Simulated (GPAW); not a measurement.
The system is GaGe3.

```
Ge Ga
1.0
     5.98504    0.00000    0.00000
    -2.99252    5.18319    0.00000
     0.00000    0.00000    5.03495
Ge Ga
6 2
Direct
  0.16356 0.32712 0.25000
  0.16356 0.83644 0.25000
  0.67288 0.83644 0.25000
  0.83644 0.67288 0.75000
  0.83644 0.16356 0.75000
  0.32712 0.16356 0.75000
  0.33333 0.66667 0.75000
  0.66667 0.33333 0.25000
```

The cell comes from a database or a generator and needn't be the stable form of this composition.

| Property | Result |
| --- | --- |
| Program | GPAW 26.7.0 |
| Task | relaxation of cell and atoms |
| Functional | PBEsol |
| Dispersion | D3 |
| Potentials or basis | PAW data sets generated in the run's folder for this functional |
| Cutoff | 600 eV |
| Basis | pw |
| k mesh | 4 × 4 × 4 |
| Occupations | fermi-dirac, width 0.05 eV |
| Spin | no spin polarisation |

At the start: pressure -5.7 GPa; volume 19.52 Å³/atom.

Where does the relaxation end?

Over 9 steps the energy falls by 38.7 meV/atom and the volume is 17.67 Å³/atom (-9.5 %); space group P6_3/mmc (No. 194, to 0.05 Å).

Step by step:
| step | energy change (eV) | largest force (eV/Å) | pressure (GPa) | volume (Å³) |
| --- | --- | --- | --- | --- |
| 1 | 0.0000 | 0.1171 | -5.72 | 156.19 |
| 2 | -0.0218 | 0.1153 | -5.55 | 155.61 |
| 3 | -0.2889 | 0.0155 | -1.79 | 144.94 |
| 4 | -0.3068 | 0.0677 | 0.34 | 140.72 |
| 5 | -0.3088 | 0.0424 | -0.13 | 141.57 |
| 6 | -0.3090 | 0.0375 | -0.12 | 141.56 |
| 7 | -0.3096 | 0.0062 | 0.03 | 141.27 |
| 8 | -0.3096 | 0.0056 | 0.03 | 141.28 |
| 9 | -0.3096 | 0.0034 | 0.00 | 141.33 |

Final structure:
```yaml
crystal:
  lattice:
    - [5.77074, 0.00000, 0.00000]
    - [-2.88537, 4.99760, 0.00000]
    - [0.00000, 0.00000, 4.90034]
  atoms:
    - { symbol: Ge, position: [0.16737, 0.33474, 0.25000] }
    - { symbol: Ge, position: [0.16737, 0.83263, 0.25000] }
    - { symbol: Ge, position: [0.66526, 0.83263, 0.25000] }
    - { symbol: Ge, position: [0.83263, 0.66526, 0.75000] }
    - { symbol: Ge, position: [0.83263, 0.16737, 0.75000] }
    - { symbol: Ge, position: [0.33474, 0.16737, 0.75000] }
    - { symbol: Ga, position: [0.33333, 0.66667, 0.75000] }
    - { symbol: Ga, position: [0.66667, 0.33333, 0.25000] }
```

Caveat: the real-space grid changes only in steps as the cell moves; pairwise dispersion overbinds metals, which lowers pressure and volume.

Cost: the PBEsol+D3 cell relaxation behind this (8 atoms in its input) needed 4.5 min of wall time on one thread of Arm Neoverse V2. The host was shared with other jobs, which can slow a run.
